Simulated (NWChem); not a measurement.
# B3LYP/aug-pcseg-0 run of H2O (water)

Aim: the electronic atomisation energy of H2O (water) at B3LYP/aug-pcseg-0, from 3 runs. 

Program for the calculation: NWChem 7.3.0.

**What was measured.**

NIST CCCBDB quotes, for the gas: dipole moment 1.85 D.

The results are compared with them further down.

## (1) The structure to begin with

H2O: 3 atoms, total charge 0, spin state singlet. As SMILES, `O`. The shape is that of a PBE0-D4/def2-TZVP optimisation.

Bond lengths: O1–H2 0.960 Å, O1–H3 0.960 Å. Angles: H2–O1–H3 105.1°.

## (2) The energy at B3LYP/aug-pcseg-0

h2o.nw reads:

```
start h2o
title "H2O energy"
memory 2200 mb
geometry units angstroms noautosym nocenter noautoz
 O       -0.302700       0.200200      -0.140600
 H        0.466500       0.548400       0.315300
 H       -0.163800      -0.748600      -0.174700
end
basis spherical bse
 * library aug-pcseg-0
end
dft
 xc b3lyp
 grid fine
 convergence energy 1e-08
 maxiter 100
 mulliken
 noprint "final vectors analysis"
end
task dft energy
```

Run with:

```sh
$ nwchem h2o.nw > h2o.out
```

The program printed:

```text
[...]
          Wavefunction type:  closed shell.
          No. of atoms     :     3
          No. of electrons :    10
[...]
          Charge           :     0
          Spin multiplicity:     1
[...]
          AO basis - number of functions:    19
[...]
              XC Information
              --------------
                         B3LYP Method XC Potential
                     Hartree-Fock (Exact) Exchange  0.200
                        Slater Exchange Functional  0.800 local
                    Becke 1988 Exchange Functional  0.720 non-local
              Lee-Yang-Parr Correlation Functional  0.810
                  VWN I RPA Correlation Functional  0.190 local
[...]
 d= 0,ls=0.0,diis     1    -76.1658987747 -8.53D+01  4.28D-02  3.16D-01     0.1
[...]
 d= 0,ls=0.0,diis     6    -76.2064673730 -5.16D-09  8.15D-07  9.56D-11     0.3
         Total DFT energy =      -76.206467373033
      One electron energy =     -122.393284993121
           Coulomb energy =       46.288284679829
    Exchange-Corr. energy =       -9.272768478510
 Nuclear repulsion energy =        9.171301418770
[...]
      Total Density - Mulliken Population Analysis
     ---------------------------------------------
    Atom       Charge   Shell Charges
 -----------   ------   -------------------------------------------------------
    1 O    8     8.86   1.98  1.00  0.87  0.11  2.07  2.53  0.29
    2 H    1     0.57   0.54  0.03  0.00
    3 H    1     0.57   0.54  0.03  0.00
[...]
```

Wall time 0.82 s (1 thread of AMD EPYC 9R45 (Zen 5), shared host); peak memory 0.11 GiB.

## (3) The H atom, same level

struct.nw reads:

```
start struct
title "H B3LYP"
memory 2200 mb
geometry units au noautosym nocenter noautoz
H      0.00000000     0.00000000     0.00000000
end
basis spherical bse
* library aug-pcseg-0
end
dft
xc b3lyp
mult 2
grid fine
convergence energy 1e-08
maxiter 100
mulliken
noprint "final vectors analysis"
end
task dft energy
```

Run the same way, it converges to -0.49920 Eh (log not shown).

## (4) The O atom at the same level

nw.xyz reads:

```xyz
1
O
O      0.000000     0.000000     0.000000
```

nw.nw reads:

```
start nw
title "O"
memory stack 880 mb heap 220 mb global 1100 mb
charge 0
geometry noautosym nocenter noautoz
load format xyz nw.xyz
end
basis spherical bse
* library aug-pcseg-0
end
dft
xc b3lyp
mult 3
grid fine
convergence energy 1e-08
iterations 100
mulliken
print low
end
task dft energy
```

Run with:

```sh
$ nwchem nw.nw > nw.out
```

The program printed:

```text
[...]
 d= 0,ls=0.0,diis     1    -74.8586857694 -7.49D+01  1.73D-02  1.06D-01     0.0
[...]
 d= 0,ls=0.0,diis     7    -74.8839754549 -8.99D-11  6.25D-08  6.03D-13     0.1
[...]
         Total DFT energy =      -74.883975454918
      One electron energy =     -102.752815418372
           Coulomb energy =       36.284848170252
    Exchange-Corr. energy =       -8.416008206798
 Nuclear repulsion energy =        0.000000000000
[...]
      Total Density - Mulliken Population Analysis
     ---------------------------------------------
    Atom       Charge   Shell Charges
 -----------   ------   -------------------------------------------------------
    1 O    8     8.00   1.99  1.10  0.89  0.02  1.86  1.96  0.17
     --------------------------------------------
      Spin Density - Mulliken Population Analysis
     --------------------------------------------
    Atom       Charge   Shell Charges
 -----------   ------   -------------------------------------------------------
    1 O    8     2.00   0.00  0.05 -0.04 -0.01  0.99  0.97  0.04
[...]
      <S2> =      2.0027 (Exact =     2.0000)
[...]
```

It took 0.64 s on 1 thread of AMD EPYC 9R45 (Zen 5), shared host; peak memory 0.1 GiB.

## (5) Results

Level: B3LYP/aug-pcseg-0.

```
                     quantity         value
       molecule: total energy  -76.20647 Eh
      molecule: dipole moment        2.65 D
         H atom: total energy   -0.49920 Eh
                 H atom: ⟨S²⟩         0.750
         O atom: total energy  -74.88398 Eh
                 O atom: ⟨S²⟩         2.003
electronic atomisation energy      8.819 eV
```

**Reading.** Taking the molecule apart into free atoms costs 8.82 eV (203 kcal/mol), before zero-point energy and without spin-orbit coupling. The basis has no polarisation functions, which makes bonds too weak. At B3LYP/aug-pcseg-0: The measured dipole moment is 1.85 D (NIST CCCBDB); the computed value is 0.80 D (43 %) too high.
